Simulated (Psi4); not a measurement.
**HBr (hydrogen bromide): TPSS/cc-pVTZ**

Aim: the vertical ionisation energy of HBr (hydrogen bromide) at TPSS/cc-pVTZ, from 2 runs. 

The calculation is run with Psi4 1.11.

3 further runs of the same task are left out: 2 that didn't finish, 1 set aside as unsound or not needed.

**The experiment to reproduce.**

From NIST CCCBDB, for the gas: dipole moment 0.83 D.

How close the calculation comes is told below.

### Step 1. The system as given

The species is HBr (2 atoms), meant as a singlet with charge 0. SMILES: `Br`. Geometry: relaxed at PBE0-D4/def2-TZVP.

Bond lengths: Br1–H2 1.420 Å.

### Step 2. The energy at TPSS/cc-pVTZ

The input, calc.py:

```python
import psi4

psi4.set_memory(2200000000)
psi4.set_num_threads(1)
psi4.core.set_output_file('psi4.out', False)

m = psi4.geometry("""
Br    -0.603220     0.217960    -0.305050
H      0.603220    -0.217960     0.305050
symmetry c1
""")

options = {'basis': 'cc-pVTZ', 'reference': 'rks', 'puream': True, 'e_convergence': 1e-09, 'd_convergence': 1e-08, 'scf_type': 'pk', 'dft_radial_points': 99, 'dft_spherical_points': 590}
psi4.set_options(options)

energy_value, wavefunction = psi4.energy("TPSS", molecule=m, return_wfn=True)
psi4.oeprop(wavefunction, "QUADRUPOLE", "DIPOLE", "MAYER_INDICES", title="TPSS")
print('E =', round(energy_value, 9))
```

Launch:

```bash
$ python calc.py
```

psi4.out:

```text
[...]
  Running in c1 symmetry.
[...]
  Nuclear repulsion =   13.038750007487819
[...]
  Multiplicity = 1
[...]
  Nalpha       = 18
  Nbeta        = 18
[...]
    Number of basis functions: 57
[...]
   @RKS iter   1: -2574.42399341136388   -1.11920e+00   2.14353e-02 DIIS/ADIIS
[...]
   @RKS iter   9: -2574.71362441004158   -4.54747e-13   4.45015e-09 DIIS
[...]
    Orbital Energies [Eh]
    ---------------------
    Doubly Occupied:
       1A   -481.748901     2A    -61.965971     3A    -55.801030
       4A    -55.797096     5A    -55.797096     6A     -8.493221
       7A     -6.337987     8A     -6.325423     9A     -6.325423
      10A     -2.505170    11A     -2.501640    12A     -2.501640
      13A     -2.492280    14A     -2.492280    15A     -0.741268
      16A     -0.414091    17A     -0.277398    18A     -0.277398
[...]
  @RKS Final Energy: -2574.71362441004158
   => Energetics <=
    Nuclear Repulsion Energy =             13.0387500074878186
    One-Electron Energy =               -3607.9395809904754060
    Two-Electron Energy =                1111.7341352504581664
    DFT Exchange-Correlation Energy =     -91.5469286775123692
    Empirical Dispersion Energy =           0.0000000000000000
    VV10 Nonlocal Energy =                  0.0000000000000000
    Total Energy =                      -2574.7136244100415752
[...]
 Multipole Moments:
 ------------------------------------------------------------------------------------
     Multipole            Electronic (a.u.)      Nuclear  (a.u.)        Total (a.u.)
 ------------------------------------------------------------------------------------
 L = 1.  Multiply by 2.5417464519 to convert [e a0] to [Debye]
 Dipole X            :         -0.0000000            0.0000000           -0.0000000
 Dipole Y            :          0.0000000           -0.0000000            0.0000000
 Dipole Z            :         -1.1056018            1.4657917            0.3601899
 Magnitude           :                                                    0.3601899
 L = 2.  Multiply by 1.3450342976 to convert [e a0^2] to [Debye ang]
 Quadrupole XX       :        -14.7362355            0.0000000          -14.7362355
 Quadrupole XY       :          0.0000000           -0.0000000            0.0000000
[...]
```

On the terminal:

```text
E = -2574.71362441
```

It took 25 s on 1 thread of Intel Xeon at 2.70GHz, shared host; peak memory 1.5 GiB.

### Step 3. The doublet cation, same level

The input, brh.py:

```python
import psi4

psi4.set_memory('2200 MB')
psi4.set_num_threads(1)
psi4.core.set_output_file('output.dat', False)

m = psi4.geometry("""
1 2
Br
H 1 1.420474
units angstrom
symmetry c1
no_reorient
no_com
""")

psi4.set_options({
    'reference': 'uks',
    'puream': True,
    'e_convergence': 1e-09,
    'd_convergence': 1e-08,
    'scf_type': 'pk',
    'dft_radial_points': 99,
    'dft_spherical_points': 590,
    'maxiter': 100,
})

E, wfn = psi4.energy('tpss/cc-pVTZ', return_wfn=True)
psi4.oeprop(wfn, 'MAYER_INDICES', 'DIPOLE', 'WIBERG_LOWDIN_INDICES', title='TPSS')
print(f'tpss/cc-pVTZ energy: {E:.10f} Eh')
```

Launch:

```bash
$ python brh.py
```

output.dat:

```text
[...]
  Running in c1 symmetry.
[...]
  Nuclear repulsion =   13.038747892217669
[...]
  Multiplicity = 2
[...]
  Nalpha       = 18
  Nbeta        = 17
[...]
    Number of basis functions: 57
[...]
   @UKS iter   1: -2574.11091230184002   -8.06114e-01   1.86097e-02 ADIIS/DIIS
[...]
   @UKS iter  10: -2574.28241484947785   -6.82121e-12   4.40265e-09 DIIS
[...]
   @S^2 Observed:                7.531777719E-01
[...]
    Orbital Energies [Eh]
    ---------------------
    Alpha Occupied:
       1A   -482.147515     2A    -62.360946     3A    -56.198492
       4A    -56.194388     5A    -56.190185     6A     -8.887627
       7A     -6.735464     8A     -6.725224     9A     -6.711848
      10A     -2.903627    11A     -2.902558    12A     -2.892489
      13A     -2.884739    14A     -2.883159    15A     -1.116822
      16A     -0.749620    17A     -0.668360    18A     -0.616751
    Alpha Virtual:
      19A     -0.325920    20A     -0.105706    21A     -0.055771
      22A     -0.027483    23A     -0.024881    24A     -0.022606
      25A     -0.006950    26A     -0.004252    27A     -0.004186
[...]
  @UKS Final Energy: -2574.28241484947785
   => Energetics <=
    Nuclear Repulsion Energy =             13.0387478922176694
    One-Electron Energy =               -3594.1099034413218760
    Two-Electron Energy =                1098.0334252783179636
    DFT Exchange-Correlation Energy =     -91.2446845786913627
    Empirical Dispersion Energy =           0.0000000000000000
    VV10 Nonlocal Energy =                  0.0000000000000000
    Total Energy =                      -2574.2824148494778456
[...]
 Multipole Moments:
 ------------------------------------------------------------------------------------
     Multipole            Electronic (a.u.)      Nuclear  (a.u.)        Total (a.u.)
 ------------------------------------------------------------------------------------
 L = 1.  Multiply by 2.5417464519 to convert [e a0] to [Debye]
 Dipole X            :          0.0000000            0.0000000            0.0000000
 Dipole Y            :          0.0000000            0.0000000            0.0000000
 Dipole Z            :         -0.8839907            1.4657920            0.5818012
 Magnitude           :                                                    0.5818012
[...]
```

Standard output:

```text
tpss/cc-pVTZ energy: -2574.2824148495 Eh
```

Wall time 34 s (1 thread of Intel Xeon at 2.70GHz, shared host); peak memory 1.5 GiB.

### Step 4. Summary of results

At TPSS/cc-pVTZ:

| quantity | value |
| --- | --- |
| singlet HBr: total energy | -2574.71362 Eh |
| singlet HBr: dipole moment | 0.92 D |
| singlet HBr: HOMO energy | -7.55 eV |
| singlet HBr: LUMO energy | -0.99 eV |
| singlet HBr: HOMO–LUMO gap | 6.56 eV |
| doublet cation: total energy | -2574.28241 Eh |
| doublet cation: HOMO energy (highest over α and β) | -16.38 eV |
| doublet cation: LUMO energy (lowest over α and β) | -15.88 eV |
| doublet cation: ⟨S²⟩ | 0.753 |
| vertical ionisation energy (to the doublet cation) | 11.734 eV |

**Reading.** The vertical ionisation energy comes to 11.73 eV (1132 kJ/mol). −ε(HOMO) before ionisation, 7.55 eV, is 4.19 eV below this ionisation energy. At TPSS/cc-pVTZ: Experiment gives 0.83 D for the dipole moment (NIST CCCBDB), so the computed value is 0.09 D (10 %) too high.
